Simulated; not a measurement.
# SiP2O7: field gradients as cell or settings change, part 2 of 4

Aim: follow the field gradients at the nuclei of SiP2O7 through further changes. The cell is an entry of the Crystallography Open Database (COD). Its positions were relaxed in an earlier run. Planned: z stretched by -2 %, ions relaxed; z stretched by -1 %, ions relaxed; z stretched by +1 %, ions relaxed; z stretched by +2 %, ions relaxed.

DFT, PBE, plane-wave PAW, default files, scalar-relativistic.

## 3. Z stretched by -1 %, ions relaxed

input.yaml, as its differences from that of step 2:

```diff
@@ -4,3 +4,3 @@
     - [-2.3579, 4.0840025992, 0.0]
-    - [0.0, 0.0, 11.67866]
+    - [0.0, 0.0, 11.79783]
   atoms:
```

On the command line:

```bash
$ dft run input.yaml --threads 4 --pin off --max-ram 8192MiB --backend cpu --events-out ev --progress --plain --runs-dir out
```

Output:

```text
Warning: the atoms were moved onto the symmetric positions of the space group found under crystal.symmetry.tolerance 1.0e-5 (fractional; no operation is sought that the atoms, as they stand in a round, miss by more than twice it, and no atom is moved by as much as it), and the run uses the moved positions. Before a round's move an operation carried an atom to 4.65e-5 Å from where it should land, the largest such distance. Atom 16 (counting from 0) moved farthest, by 2.32e-5 Å; the longest move in fractions of the cell, of whichever atom, is 0.67 of the tolerance, in 1 round. To run the atoms as typed, lower crystal.symmetry.tolerance until the operations that they miss are no longer found, or set crystal.symmetry.detect: false (a key that needs symmetry detection or time reversal refuses this as the deck is read). The positions used, in the order of the run's atom list: position: [0.0, 0.0, 0.010399999999999972]; position: [0.0, 0.0, 0.5104]; position: [0.6666666666666667, 0.3333333333333333, 0.3911772759]; position: [0.3333333333333333, 0.6666666666666667, 0.8911772759]; position: [0.6666666666666667, 0.3333333333333333, 0.1296227241]; position: [0.3333333333333333, 0.6666666666666667, 0.6296227241]; position: [0.9450113563166667, 0.2734587914833333, 0.09716697904999998]; position: [0.6715525648333334, 0.9450113563166667, 0.5971669790499999]; position: [0.7265412085166667, 0.6715525648333334, 0.09716697904999998]; position: [0.05498864368333333, 0.7265412085166667, 0.5971669790499999]; position: [0.32844743516666663, 0.05498864368333333, 0.09716697904999998]; position: [0.2734587914833333, 0.32844743516666663, 0.5971669790499999]; position: [0.6666666666666667, 0.3333333333333333, 0.2604]; position: [0.3333333333333333, 0.6666666666666667, 0.7604]; position: [0.9450113563166667, 0.2734587914833333, 0.42363302095000005]; position: [0.6715525648333334, 0.9450113563166667, 0.92363302095]; position: [0.7265412085166667, 0.6715525648333334, 0.42363302095000005]; position: [0.05498864368333333, 0.7265412085166667, 0.92363302095]; position: [0.32844743516666663, 0.05498864368333333, 0.42363302095000005]; position: [0.2734587914833333, 0.32844743516666663, 0.92363302095]; The lattice was moved too: crystal.lattice keeps the space group found at crystal.symmetry.tolerance 1.0e-5 only nearly: the operation that it misses by the most changes a squared length by the fraction 1.41e-11. The run uses the lattice that is a stretch of the typed one, with no rotation, onto the one that keeps every operation to a double's rounding (on a very oblique basis the stretch itself rounds by more); the deck's lattice vector that moved farthest moved by 1.93e-11 Å. To run the lattice as typed, set crystal.symmetry.detect: false, as for the atoms. crystal.lattice made exact, in Å and degrees: [[4.715800000019251, 0.0, 0.0], [-2.3579000000096255, 4.084002599183328, 0.0], [0.0, 0.0, 11.79783]]. Pasted over the deck's crystal.lattice, beside positions in fractional coordinates, it runs the same cell (given as lengths and angles, that cell in the form's own orientation, a rigid turn of the misfit's size from the one run here, for which a checkpoint.post_process_only pass over this run's state can be refused: where this run relaxes nothing, give such a pass this deck's own crystal.lattice, as typed; behind a relaxation, as crystal.lattice, the state's own cell, identity.cell in its checkpoint.json), and a matrix so pasted ends this notice, except on a very skew basis of the lattice, where the rounding of the pasted numbers themselves can read as a misfit: the cell is then moved again, and that move is told again. The lattice as run is in this notice's lattice.as_run_ang field (Run.prep()["deck_notices"] in Python, the deck_notice line of an events file, deck_notices of dft run --dry-run=json, or deck_notices in record.json in the deck's checkpoint.write directory).
Warning: output.stress: scf.convergence.dr2_threshold = 1e-7 eV (the SCF's general default) is looser than the 2e-9 eV advised for a printed stress (1e-10 eV for each atom of the cell: 20). What an SCF threshold leaves in a stress goes as its square root, and in the free energy as the threshold itself, and one threshold admits the most on a small cell: of the crystals measured, under no hybrid functional and no lock of the moments, on runs that ended without the residual-converged pass, on stresses that held no estimate of that error, the worst erred by over 100 MPa in a component at 1e-7 eV an atom and by under 5 at 1e-10. Every solve of this run answers to scf.convergence.dr2_threshold, and the tensor of one is reported: a single SCF on the reported geometry and on this run's grids (its basis.xc_grid and basis.ecutrho_ratio typed), with scf.convergence.dr2_threshold at 2e-9 eV or tighter, prints it and tightens no other solve. Else set scf.convergence.dr2_threshold to 2e-9 eV or tighter. The threshold is an SCF's pass mark: one that does not reach it within its budget of iterations ends unconverged, or closes short of it on a stop that the run arms, and scf.convergence.dr2_threshold's page says what that costs each kind of run
Warning: RAYON_NUM_THREADS=4 ignored (pool sized by the plan → 4); use --threads N
Engine: dft, x86_64-unknown-linux-gnu
Pseudopotentials: kind: paw
Pseudopotential: Si, paw, valence charge 4, recommended cutoff 420 eV (normal), Si.paw
Pseudopotential: P, paw, valence charge 5, recommended cutoff 420 eV (normal), P.paw
Pseudopotential: O, paw, valence charge 6, recommended cutoff 420 eV (normal), O.paw
Functional definition: PBE
  parameter kappa = 0.804
  parameter beta = 0.06672455060314922
  exchange = pbe_x(kappa = kappa, mu = beta*pi^2/3)
  correlation = pbe_c(beta = beta)
Crystal: 20 atoms, lattice volume = 227.218 Å³
Basis set: ecut = 420 eV, 4401 PW (Γ), exchange–correlation on 64×64×160 points (8 copies of the dense FFT grid, shifted against one another)
Bands: 76, of which v1, the nominal top of the filled ones, is band 56 counted from 1 (55 counted from 0)
Symmetry: 12 space group operations
Space group: P63/m (ITA 176), of the structure as read, at distance tolerance 6.1e-5 Å
k-points: 16 of 72
Non-local potential: Si, projectors of the file, l = 0: 2, l = 1: 2, l = 2: 2
Non-local potential: P, projectors of the file, l = 0: 2, l = 1: 2, l = 2: 2
Non-local potential: O, projectors of the file, l = 0: 2, l = 1: 2, l = 2: 1
PAW form: soft (Blöchl's): semilocal exchange-correlation on the pseudo side does not see the compensation charge
PAW one-centre angular grid: Si, 110 points (default); XC on 64 Gauss nodes
PAW one-centre angular grid: P, 110 points (default); XC on 64 Gauss nodes
PAW one-centre angular grid: O, 110 points (default); XC on 64 Gauss nodes
Initial density: superposition of atomic densities (neutral atoms: chi_scale 0, normalization atom), corrected by the library's trained network
Initial wavefunctions: pseudopotential atomic-orbital guess
Functional: x = pbe(κ = 0.804, μ = 0.2195149727645171), c = pbe(β = 0.06672455060314922)
SCF iter   1: F=—  HF=-12248.928238 eV  |F-HF|=—  |Δ(HF+E_count)|=         —  Δρ=2.62e-3  dr2=5.38e-3  ethr=1.77e-3  ⟨swp⟩=7.6  Hψ=6475  notcnv=0  defer=105
preconditioner: auto → Resta (q_TF=auto, 2.425 Å⁻¹)  ε∞=3.2  [insulator: Δε(μ)=6.362 eV  Ē_g=17.571 eV  σ=0.020 eV  W_gap=1.00  n_scr=50 (ndim 8)  ℏωp=26.1 eV  f_vac=0.171  D(μ)=0.00/eV (n_scr^D=0)  ε∞_Penn≈3.2]
SCF iter   2: F=—  HF=-12248.932170 eV  |F-HF|=—  |Δ(HF+E_count)|=   3.93e-3  Δρ=1.27e-3  dr2=1.35e-3  ethr=4.80e-6  ⟨swp⟩=2.9  Hψ=2567  notcnv=0  defer=211
SCF iter   3: F=—  HF=-12248.933620 eV  |F-HF|=—  |Δ(HF+E_count)|=   1.45e-3  Δρ=3.50e-4  dr2=1.48e-4  ethr=1.20e-6  ⟨swp⟩=2.0  Hψ=1895  notcnv=0  defer=211
SCF iter   4: F=—  HF=-12248.933657 eV  |F-HF|=—  |Δ(HF+E_count)|=   3.64e-5  Δρ=8.60e-5  dr2=1.42e-5  ethr=1.32e-7  ⟨swp⟩=2.0  Hψ=1901  notcnv=0  defer=211
iter 5 did not close the SCF: its close was put off for the readings that it lacked (scf_convergence_deferred on its scf_iter line)
SCF iter   5: F=-12248.933662 eV  HF=-12248.933662 eV  |F-HF|=5.45e-7  |Δ(HF+E_count)|=   5.29e-6  Δρ=3.45e-5  dr2=2.39e-6  ethr=1.27e-8  ⟨swp⟩=2.0  Hψ=1676  notcnv=0  defer=211
SCF iter   6: F=-12248.933663 eV  HF=-12248.933663 eV  |F-HF|=1.70e-7  |Δ(HF+E_count)|=   9.65e-7  Δρ=1.35e-5  dr2=3.53e-7  ethr=2.13e-9  ⟨swp⟩=2.8  Hψ=3966  notcnv=0
SCF 1 converged in 6 iterations: F = -12248.933663 eV  dr2 = 3.53e-7
relax step   1: F+E_penalty+E_count = -12248.93366270 eV  Δ(F+E_penalty+E_count) = +0.000e0 eV  max|allowed force component| = 4.956e-1 eV/Å  Δτ_max = 0.0000 Å  (6 SCF iters, dr2 threshold 1.00e-5 eV, accepted)
Initial density: handed on by an earlier stage of this run
Initial wavefunctions: those handed on with the density
iter 1 solved again at ethr=3.03e-7 eV; its pass at ethr=3.10e-3 eV (dr2=3.40e-4 eV) is discarded
SCF iter   1: F=—  HF=-12248.938739 eV  |F-HF|=—  |Δ(HF+E_count)|=         —  Δρ=4.35e-4  dr2=3.10e-4  ethr=3.03e-7  ⟨swp⟩=3.0  Hψ=4115  notcnv=0  defer=214
preconditioner: auto → Resta (q_TF=auto, 2.425 Å⁻¹)  ε∞=3.2  [insulator: Δε(μ)=6.358 eV  Ē_g=17.565 eV  σ=0.020 eV  W_gap=1.00  n_scr=50 (ndim 8)  ℏωp=26.1 eV  f_vac=0.172  D(μ)=0.00/eV (n_scr^D=0)  ε∞_Penn≈3.2]
SCF iter   2: F=—  HF=-12248.938439 eV  |F-HF|=—  |Δ(HF+E_count)|=   3.00e-4  Δρ=2.36e-4  dr2=1.03e-4  ethr=2.76e-7  ⟨swp⟩=2.1  Hψ=1570  notcnv=0  defer=214
SCF iter   3: F=-12248.938408 eV  HF=-12248.938413 eV  |F-HF|=4.71e-6  |Δ(HF+E_count)|=   2.59e-5  Δρ=6.35e-5  dr2=7.61e-6  ethr=1.37e-8  ⟨swp⟩=3.0  Hψ=4696  notcnv=0
SCF 2 converged in 3 iterations: F = -12248.938408 eV  dr2 = 7.61e-6
relax step   2: F+E_penalty+E_count = -12248.93840819 eV  Δ(F+E_penalty+E_count) = -4.745e-3 eV  max|allowed force component| = 3.099e-1 eV/Å  Δτ_max = 0.0028 Å  (3 SCF iters, dr2 threshold 1.54e-5 eV, accepted)
SCF iter   1: F=—  HF=-12248.943096 eV  |F-HF|=—  |Δ(HF+E_count)|=         —  Δρ=9.95e-4  dr2=1.88e-3  ethr=1.43e-5  ⟨swp⟩=4.0  Hψ=2734  notcnv=0  defer=210
preconditioner: auto → Resta (q_TF=auto, 2.425 Å⁻¹)  ε∞=3.2  [insulator: Δε(μ)=6.338 eV  Ē_g=17.541 eV  σ=0.020 eV  W_gap=1.00  n_scr=50 (ndim 8)  ℏωp=26.1 eV  f_vac=0.171  D(μ)=0.00/eV (n_scr^D=0)  ε∞_Penn≈3.2]
SCF iter   2: F=—  HF=-12248.942548 eV  |F-HF|=—  |Δ(HF+E_count)|=   5.48e-4  Δρ=5.04e-4  dr2=4.98e-4  ethr=1.68e-6  ⟨swp⟩=2.6  Hψ=1984  notcnv=0  defer=210
SCF iter   3: F=—  HF=-12248.942420 eV  |F-HF|=—  |Δ(HF+E_count)|=   1.29e-4  Δρ=1.83e-4  dr2=7.98e-5  ethr=4.44e-7  ⟨swp⟩=2.2  Hψ=1805  notcnv=0  defer=210
SCF iter   4: F=-12248.942401 eV  HF=-12248.942401 eV  |F-HF|=6.81e-8  |Δ(HF+E_count)|=   1.84e-5  Δρ=4.92e-5  dr2=5.32e-6  ethr=5.36e-9  ⟨swp⟩=4.0  Hψ=5092  notcnv=0
SCF 3 converged in 4 iterations: F = -12248.942401 eV  dr2 = 5.32e-6
relax step   3: F+E_penalty+E_count = -12248.94240125 eV  Δ(F+E_penalty+E_count) = -3.993e-3 eV  max|allowed force component| = 9.725e-3 eV/Å  Δτ_max = 0.0047 Å  (4 SCF iters, dr2 threshold 6.00e-6 eV, accepted)
iter 1 solved again at ethr=4.72e-9 eV; its pass at ethr=3.10e-3 eV (dr2=5.29e-6 eV) is discarded
SCF iter   1: F=—  HF=-12248.942641 eV  |F-HF|=—  |Δ(HF+E_count)|=         —  Δρ=4.91e-5  dr2=5.30e-6  ethr=4.72e-9  ⟨swp⟩=1.4  Hψ=2955  notcnv=0  defer=210
preconditioner: auto → Resta (q_TF=auto, 2.425 Å⁻¹)  ε∞=3.2  [insulator: Δε(μ)=6.341 eV  Ē_g=17.546 eV  σ=0.020 eV  W_gap=1.00  n_scr=50 (ndim 8)  ℏωp=26.1 eV  f_vac=0.171  D(μ)=0.00/eV (n_scr^D=0)  ε∞_Penn≈3.2]
SCF iter   2: F=—  HF=-12248.942401 eV  |F-HF|=—  |Δ(HF+E_count)|=   2.39e-4  Δρ=2.69e-5  dr2=2.15e-6  ethr=4.72e-9  ⟨swp⟩=2.8  Hψ=1878  notcnv=0  defer=210
SCF iter   3: F=—  HF=-12248.942402 eV  |F-HF|=—  |Δ(HF+E_count)|=   3.57e-7  Δρ=1.26e-5  dr2=3.05e-7  ethr=1.92e-9  ⟨swp⟩=2.0  Hψ=1507  notcnv=0  defer=210
SCF iter   4: F=-12248.942402 eV  HF=-12248.942402 eV  |F-HF|=5.85e-9  |Δ(HF+E_count)|=   3.43e-8  Δρ=2.89e-6  dr2=1.83e-8  ethr=8.93e-11  ⟨swp⟩=5.0  Hψ=4253  notcnv=0
SCF 4 converged in 4 iterations: F = -12248.942402 eV  dr2 = 1.83e-8
relax step   4: F+E_penalty+E_count = -12248.94240177 eV  Δ(F+E_penalty+E_count) = -5.196e-7 eV  max|allowed force component| = 9.871e-3 eV/Å  Δτ_max = 0.0000 Å  (4 SCF iters, accepted)
NSCF: frozen V_eff on 16 k-points
the band table was solved once a step of the walk had ended and its energy, with any forces and stress, was formed, with the checks that follow a solve (7071 applications of the Hamiltonian). They found nothing against the state; the energy, forces and stress were not computed again (output.eigenvalues in the input reference)
SCF converged after 4 iterations
Free energy (F): -12248.942402 eV
Harris-Foulkes:  -12248.942402 eV  (|F-HF|=5.85e-9)
Internal energy: -12248.942402 eV  (E = F + TS)
E sigma→0 (E₀):  -12248.942402 eV
Fermi energy:    6.955634 eV
--- Per-component energies (eV) ---
[... 14 lines left out ...]
--- Forces (eV/Å), atoms counted from 1 ---
  atom   1  Si    -0.00000000     0.00000000     0.00000000
  atom   2  Si    -0.00000000    -0.00000000     0.00000000
  atom   3  P      0.00000000     0.00000000    -0.00841262
  atom   4  P      0.00000000    -0.00000000    -0.00841262
  atom   5  P      0.00000000     0.00000000     0.00841262
  atom   6  P      0.00000000    -0.00000000     0.00841262
  atom   7  O      0.00082591     0.00704265     0.00987093
  atom   8  O     -0.00568615     0.00423658     0.00987093
  atom   9  O     -0.00651207    -0.00280606     0.00987093
  atom  10  O     -0.00082591    -0.00704265     0.00987093
  atom  11  O      0.00568615    -0.00423658     0.00987093
  atom  12  O      0.00651207     0.00280606     0.00987093
  atom  13  O     -0.00000000     0.00000000     0.00000000
  atom  14  O      0.00000000    -0.00000000     0.00000000
  atom  15  O      0.00082591     0.00704265    -0.00987093
  atom  16  O     -0.00568615     0.00423658    -0.00987093
  atom  17  O     -0.00651207    -0.00280606    -0.00987093
  atom  18  O     -0.00082591    -0.00704265    -0.00987093
  atom  19  O      0.00568615    -0.00423658    -0.00987093
  atom  20  O      0.00651207     0.00280606    -0.00987093
  max |Σ_I F_I| component: 2.43e-17 eV/Å
--- Stress (GPa, compression-positive) ---
        4.266123      -0.000011      -0.000000
        0.000011       4.266123      -0.000000
       -0.000000      -0.000000      11.596972
  P = ⅓ Tr σ = 6.7097 GPa (67.097 kbar)
--- PAW observables at the nuclei: V_zz in 10²¹ V/m², potentials from the cell's mean, atoms counted from 1 ---
  atom   1  Si V_zz =    +0.320057   η = 0.0000   by run symmetry: allowed
            electrostatic potential = -1354.157864 V   contact ρ = 12798.310443 e/Å³
  atom   2  Si V_zz =    +0.320057   η = 0.0000   by run symmetry: allowed
            electrostatic potential = -1354.157864 V   contact ρ = 12798.310443 e/Å³
  atom   3  P  V_zz =    +4.069754   η = 0.0000   by run symmetry: allowed
            electrostatic potential = -1487.967279 V   contact ρ = 16006.131065 e/Å³
  atom   4  P  V_zz =    +4.069754   η = 0.0000   by run symmetry: allowed
            electrostatic potential = -1487.967279 V   contact ρ = 16006.131065 e/Å³
  atom   5  P  V_zz =    +4.069754   η = 0.0000   by run symmetry: allowed
            electrostatic potential = -1487.967279 V   contact ρ = 16006.131065 e/Å³
  atom   6  P  V_zz =    +4.069754   η = 0.0000   by run symmetry: allowed
            electrostatic potential = -1487.967279 V   contact ρ = 16006.131065 e/Å³
  atom   7  O  V_zz =   +12.003543   η = 0.3139   by run symmetry: allowed   C_q = -7.4245 MHz
            electrostatic potential = -620.139310 V   contact ρ = 2154.921512 e/Å³
  atom   8  O  V_zz =   +12.003543   η = 0.3139   by run symmetry: allowed   C_q = -7.4245 MHz
            electrostatic potential = -620.139310 V   contact ρ = 2154.921512 e/Å³
  atom   9  O  V_zz =   +12.003543   η = 0.3139   by run symmetry: allowed   C_q = -7.4245 MHz
            electrostatic potential = -620.139310 V   contact ρ = 2154.921512 e/Å³
  atom  10  O  V_zz =   +12.003543   η = 0.3139   by run symmetry: allowed   C_q = -7.4245 MHz
            electrostatic potential = -620.139310 V   contact ρ = 2154.921512 e/Å³
  atom  11  O  V_zz =   +12.003543   η = 0.3139   by run symmetry: allowed   C_q = -7.4245 MHz
            electrostatic potential = -620.139310 V   contact ρ = 2154.921512 e/Å³
  atom  12  O  V_zz =   +12.003543   η = 0.3139   by run symmetry: allowed   C_q = -7.4245 MHz
            electrostatic potential = -620.139310 V   contact ρ = 2154.921512 e/Å³
  atom  13  O  V_zz =   +15.680228   η = 0.0000   by run symmetry: allowed   C_q = -9.6986 MHz
            electrostatic potential = -619.121076 V   contact ρ = 2152.002027 e/Å³
  atom  14  O  V_zz =   +15.680228   η = 0.0000   by run symmetry: allowed   C_q = -9.6986 MHz
            electrostatic potential = -619.121076 V   contact ρ = 2152.002027 e/Å³
  atom  15  O  V_zz =   +12.003543   η = 0.3139   by run symmetry: allowed   C_q = -7.4245 MHz
            electrostatic potential = -620.139310 V   contact ρ = 2154.921512 e/Å³
  atom  16  O  V_zz =   +12.003543   η = 0.3139   by run symmetry: allowed   C_q = -7.4245 MHz
            electrostatic potential = -620.139310 V   contact ρ = 2154.921512 e/Å³
  atom  17  O  V_zz =   +12.003543   η = 0.3139   by run symmetry: allowed   C_q = -7.4245 MHz
            electrostatic potential = -620.139310 V   contact ρ = 2154.921512 e/Å³
  atom  18  O  V_zz =   +12.003543   η = 0.3139   by run symmetry: allowed   C_q = -7.4245 MHz
            electrostatic potential = -620.139310 V   contact ρ = 2154.921512 e/Å³
  atom  19  O  V_zz =   +12.003543   η = 0.3139   by run symmetry: allowed   C_q = -7.4245 MHz
            electrostatic potential = -620.139310 V   contact ρ = 2154.921512 e/Å³
  atom  20  O  V_zz =   +12.003543   η = 0.3139   by run symmetry: allowed   C_q = -7.4245 MHz
            electrostatic potential = -620.139310 V   contact ρ = 2154.921512 e/Å³
--- Band table (eV; the first three rows and the last of 16) ---
[... 4 lines left out ...]
--- Relaxed structure (4 steps of the walk, 4 accepted, 0 SCFs on fresh bases) ---
  F+E_penalty+E_count = -12248.94240177 eV   max|allowed force component| = 9.871e-3 eV/Å
  atoms:
    - { symbol: Si, position: [-6.8219894528567405e-22, -2.8953409446983645e-20, 0.010399999999999974] }
    - { symbol: Si, position: [-6.821989452855988e-22, -2.8953409446983633e-20, 0.5104000000000001] }
    - { symbol: P, position: [0.6666666666666667, 0.3333333333333333, 0.39181387982207866] }
    - { symbol: P, position: [0.3333333333333333, 0.6666666666666667, 0.8918138798220786] }
    - { symbol: P, position: [0.6666666666666667, 0.3333333333333333, 0.1289861201779215] }
    - { symbol: P, position: [0.3333333333333333, 0.6666666666666667, 0.6289861201779214] }
    - { symbol: O, position: [0.9461088674506823, 0.27438958503093647, 0.0972549071671458] }
    - { symbol: O, position: [0.671719282419746, 0.9461088674506825, 0.5972549071671458] }
    - { symbol: O, position: [0.7256104149690636, 0.671719282419746, 0.0972549071671458] }
    - { symbol: O, position: [0.053891132549317655, 0.7256104149690636, 0.5972549071671458] }
    - { symbol: O, position: [0.328280717580254, 0.05389113254931763, 0.0972549071671458] }
    - { symbol: O, position: [0.27438958503093636, 0.32828071758025396, 0.5972549071671458] }
    - { symbol: O, position: [0.6666666666666667, 0.3333333333333333, 0.2604000000000001] }
    - { symbol: O, position: [0.3333333333333333, 0.6666666666666667, 0.7604000000000001] }
    - { symbol: O, position: [0.9461088674506823, 0.27438958503093647, 0.4235450928328543] }
    - { symbol: O, position: [0.671719282419746, 0.9461088674506825, 0.9235450928328542] }
    - { symbol: O, position: [0.7256104149690636, 0.671719282419746, 0.4235450928328543] }
    - { symbol: O, position: [0.053891132549317655, 0.7256104149690636, 0.9235450928328542] }
    - { symbol: O, position: [0.328280717580254, 0.05389113254931763, 0.4235450928328543] }
    - { symbol: O, position: [0.27438958503093636, 0.32828071758025396, 0.9235450928328542] }
--- Löwdin populations: 20 sites ---
  site symbol       q [e]
[... 20 lines left out ...]
  spilling = 0.016980 (of n_electrons = 112.000000)
```

It took 22 s on 4 threads of Intel Xeon Platinum 8259CL at 2.50GHz (Skylake/Cascade Lake), shared host; peak memory 0.89 GiB.

Step by step:

| step | energy change (eV) | largest force component (eV/Å) |
| --- | --- | --- |
| 1 | 0.0000 | 0.496 |
| 2 | -0.0047 | 0.310 |
| 3 | -0.0087 | 0.010 |
| 4 | -0.0087 | 0.010 |

Atom 6 and its like (P) moved farthest, 0.008 Å; the mean move was 0.004 Å.

At the end: gap on the mesh 6.34 eV, largest force 0.012 eV/Å, pressure 6.7 GPa.

What changed since step 2 (V_zz in 10²¹ V/m²):

| site | atoms | V_zz, step 2 | V_zz, step 3 | η, step 2 | η, step 3 |
| --- | --- | --- | --- | --- | --- |
| Si | 1, 2 | 0.41 | 0.32 | 0.00 | 0.00 |
| P | 3, 4, 5, … | 4.02 | 4.07 | 0.00 | 0.00 |
| O7 | 7, 8, 9, … | 11.91 | 12.00 | 0.33 | 0.31 |
| O13 | 13, 14 | 15.44 | 15.68 | 0.00 | 0.00 |

The sizes of the gradients above 0.15 moved by 1.4 % in the median, 22 % at the site that moves most (small gradients counted from 0.15; Si, 0.41 to 0.32).

(Continued in part 3 of 4.)
